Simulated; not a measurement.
# Be2B: response to strain, part 2 of 2

Aim: deform Be2B (zz strain of +2 %) and compute stress, forces and field gradients with LAPW, PAW and all-electron datasets made for the crystal.

DFT PBEsol; a database cell (COD). «Crystal datasets» are all-electron PAW datasets made for this crystal.

### 5 All-electron PAW on datasets made for the crystal

input.yaml reads:

```yaml
crystal:
  lattice:
    - [0.0, 2.335, 2.3817]
    - [2.335, 0.0, 2.3817]
    - [2.335, 2.335, 0.0]
  atoms:
    - { symbol: Be, position: [0.25, 0.25, 0.25] }
    - { symbol: Be, position: [0.75, 0.75, 0.75] }
    - { symbol: B, position: [0.0, 0.0, 0.0] }
kpoints:
  mp_grid: { grid: [12, 12, 12] }
scf:
  occupations: { method: fermi_dirac, width: 0.03 }
hamiltonian:
  xc: pbesol
  pseudopotentials: { kind: all_electron, datasets: crystal }
output:
  forces: true
  stress: true
  eigenvalues: true
  efg: { contact_densities: true }
```

Started as:

```console
$ dft run input.yaml --threads 1 --pin off --max-ram 4096MiB --backend cpu --events-out ev --progress --plain --runs-dir out
```

What it wrote:

```text
hamiltonian.pseudopotentials.datasets: crystal makes datasets for this crystal and solves the spheres of its atoms anew in each pass: cutoff 260.0 eV, the density's 1040.0 eV; for an error of 0.50 meV an atom under PBE, 1.5 meV for the cell; an energy difference from a run of another recipe may be off by several times the error for the cell, under r2SCAN by more, where some 0.1 meV an atom stays at smaller errors; Be in spheres of 1.000 Å, 2 of its electrons in bands; B in spheres of 1.032 Å, 3 of its electrons in bands
Engine: dft
Pseudopotentials: kind: all_electron
Pseudopotential: Be, paw, valence charge 2, recommended cutoff 260 eV (normal), Koelling and Harmon's equation, gaussian nucleus
Pseudopotential: B, paw, valence charge 3, recommended cutoff 260 eV (normal), Koelling and Harmon's equation, gaussian nucleus
Functional definition: PBEsol
  exchange = pbesol_x
  correlation = pbesol_c
Crystal: 3 atoms, lattice volume = 25.971 Å³
Basis set: ecut = 260 eV, 259 PW (Γ), exchange–correlation on 36×36×36 points (8 copies of the dense FFT grid, shifted against one another)
Bands: 8, of which v1, the nominal top of the filled ones, is band 4 counted from 1 (3 counted from 0)
Symmetry: 16 space group operations
Space group: I4/mmm (ITA 139), of the structure as read, at distance tolerance 3.0e-5 Å
k-points: 163 of 1728
Non-local potential: Be, projectors of the file, l = 0: 1, l = 1: 1
Non-local potential: B, projectors of the file, l = 0: 1, l = 1: 1
PAW form: soft (Blöchl's): semilocal exchange-correlation on the pseudo side does not see the compensation charge
PAW one-centre angular grid: Be, 110 points (default); XC on its mesh's 1993 points in the sphere
PAW one-centre angular grid: B, 110 points (default); XC on its mesh's 1987 points in the sphere
Initial density: superposition of atomic densities (neutral atoms: chi_scale 0, normalization atom)
Initial wavefunctions: pseudopotential atomic-orbital guess
Functional: x = pbesol(κ = 0.804, μ = 0.12345679012345678), c = pbesol(β = 0.046)
iter 1 solved again at ethr=1.25e-2 eV; its pass at ethr=1.00e-1 eV (dr2=8.77e-1 eV) is discarded
SCF iter   1: F=—  HF=-1471.615791 eV  |F-HF|=—  |Δ(HF+E_count)|=         —  Δρ=5.06e-2  dr2=8.99e-1  ethr=1.25e-2  ⟨swp⟩=2.0  Hψ=8403  notcnv=0
preconditioner: auto → none  [metal: Δε(μ)=0.029 eV  Ē_g=11.438 eV  σ=0.030 eV  W_gap=0.23  n_scr=0 (ndim 8)  ℏωp=19.3 eV  f_vac=0.002  D(μ)=0.93/eV (n_scr^D=8)]
iter 2 solved again at ethr=5.32e-4 eV; its pass at ethr=1.25e-2 eV (dr2=3.72e-2 eV) is discarded
SCF iter   2: F=—  HF=-1471.607064 eV  |F-HF|=—  |Δ(HF+E_count)|=   8.73e-3  Δρ=1.50e-2  dr2=3.92e-2  ethr=5.32e-4  ⟨swp⟩=2.9  Hψ=5693  notcnv=0  defer=20
SCF iter   3: F=—  HF=-1471.696082 eV  |F-HF|=—  |Δ(HF+E_count)|=   8.90e-2  Δρ=4.95e-3  dr2=5.80e-3  ethr=5.32e-4  ⟨swp⟩=2.2  Hψ=2647  notcnv=0  defer=5
SCF iter   4: F=—  HF=-1471.703489 eV  |F-HF|=—  |Δ(HF+E_count)|=   7.41e-3  Δρ=7.69e-4  dr2=6.77e-5  ethr=8.28e-5  ⟨swp⟩=3.1  Hψ=3819  notcnv=0  defer=16
SCF iter   5: F=—  HF=-1471.704516 eV  |F-HF|=—  |Δ(HF+E_count)|=   1.03e-3  Δρ=2.99e-4  dr2=1.82e-5  ethr=9.67e-7  ⟨swp⟩=3.0  Hψ=3444  notcnv=0  defer=3
SCF iter   6: F=-1471.704513 eV  HF=-1471.704512 eV  |F-HF|=1.73e-7  |Δ(HF+E_count)|=   3.21e-6  Δρ=3.76e-5  dr2=7.72e-8  ethr=2.60e-7  ⟨swp⟩=2.9  Hψ=2113  notcnv=0
SCF 1 converged in 6 iterations: F = -1471.704510 eV  dr2 = 7.72e-8
  Residual-converged pass: ⟨swp⟩=4.0  Hψ=2886  notcnv=0  max |occ|·‖R‖ = 6.4e-6 eV (tolerance 6.5e-6 eV)  dr2=8.16e-8  dr2_onsite=7.10e-8  max |Δocc| = 9.2e-9
SCF converged after 6 iterations
Free energy (F): -1471.704510 eV
Harris-Foulkes:  -1471.704510 eV  (|F-HF|=1.73e-7)
Internal energy: -1471.702124 eV  (E = F + TS)
E sigma→0 (E₀):  -1471.703317 eV
Entropy (-TS):   -0.002386 eV (-0.795 meV/atom)
Past the cutoff: the bands carry plane waves up to 1.75 times it, of which those up to 1.5 times it add -0.000180 eV an atom, each by itself; the spheres take 0.000075 eV an atom off the energy for waves past 1.75 times it
By the cutoff:   a pressure is off by up to 0.006 GPa (1.2 times the spheres' own share and the shells' term, over an atom's volume, and 0.004 GPa: a bound that held against runs at twice the plane waves)
Past the cutoffs: a stress includes 0.0004 GPa for waves and charges beyond them, in addition to the slope of what the spheres take
In the spheres:  the bands' charges fall short by 1.8e-6 e at most (sound up to 1e-3)
Fermi energy:    6.489833 eV
--- Per-component energies (eV) ---
  The terms above E_closure are by the made datasets' own strengths, without shells solved beside the bands.
--- Forces (eV/Å), atoms counted from 1 ---
  atom   1  Be     0.00000000     0.00000000     0.00000000
  atom   2  Be    -0.00000000    -0.00000000     0.00000000
  atom   3  B     -0.00000000     0.00000000     0.00000000
  max |Σ_I F_I| component: 1.97e-31 eV/Å
--- Stress (GPa, compression-positive) ---
      -10.899300       0.000000       0.000000
        0.000000     -10.899300       0.000000
        0.000000       0.000000     -14.609571
  P = ⅓ Tr σ = -12.1361 GPa (-121.361 kbar)
--- PAW observables at the nuclei: V_zz in 10²¹ V/m², potentials from the cell's mean, atoms counted from 1 ---
  atom   1  Be V_zz =    +0.001487   η = 0.0000   by run symmetry: allowed
            electrostatic potential = -240.748263 V   contact ρ = 235.841255 e/Å³
  atom   2  Be V_zz =    +0.001487   η = 0.0000   by run symmetry: allowed
            electrostatic potential = -240.748263 V   contact ρ = 235.841255 e/Å³
  atom   3  B  V_zz =    -0.058515   η = 0.0000   by run symmetry: allowed
            electrostatic potential = -322.384261 V   contact ρ = 482.020602 e/Å³
--- Band table (eV; the first three rows and the last of 163) ---
  k-point 0: bands = ["-4.4010", "9.0070", "9.1759", "9.1759", "10.6862", "10.6862"]
  k-point 1: bands = ["-4.2960", "7.8937", "8.7090", "8.8040", "11.1462", "11.2312"]
  k-point 2: bands = ["-3.9819", "6.0618", "8.1062", "8.2247", "11.8695", "11.8798"]
  k-point 162: bands = ["-0.4542", "1.6726", "4.2803", "4.2803", "9.8654", "11.4967"]
```

Run time: 5.1 s. Hardware: 1 thread of Arm Neoverse V2, shared host; peak memory 0.38 GiB.

In short: pressure -12.14 GPa; no gap; Vzz Be1 0 (by symmetry or below 0.004), B3 -0.06 (η = 0.00) (10²¹ V/m²).

### 6 Side by side

Stress (GPa, compression positive):

```
          method      xx      yy      zz    yz    xz    xy
            LAPW  -10.89  -10.89  -14.60  0.00  0.00  0.00
             PAW  -10.83  -10.83  -14.54  0.00  0.00  0.00
crystal datasets  -10.90  -10.90  -14.61  0.00  0.00  0.00
```

| method | pressure (GPa) | Vzz B3 (10²¹ V/m²) | SCF cycles, all passes |
| --- | --- | --- | --- |
| LAPW | -12.13 | – | 6 |
| PAW | -12.07 | -0.06 | 6 |
| crystal datasets | -12.14 | -0.06 | 6 |

### 7 What came out

The summary covers parts 1 to 2.

```
                                 quantity                                                 value
                                 pressure  LAPW -12.13, PAW -12.07, crystal datasets -12.14 GPa
largest shear or deviatoric stress (LAPW)                                              2.47 GPa
```

The largest part of the stress beyond the pressure is 2.47 GPa in size, in the zz component; the atoms are carried along and not relaxed. No run of the undeformed cell stands beside it, so the pressure holds what the given cell had before the change. PAW: stress within 0.06 GPa of LAPW. Crystal datasets: stress within 0.01 GPa of LAPW.
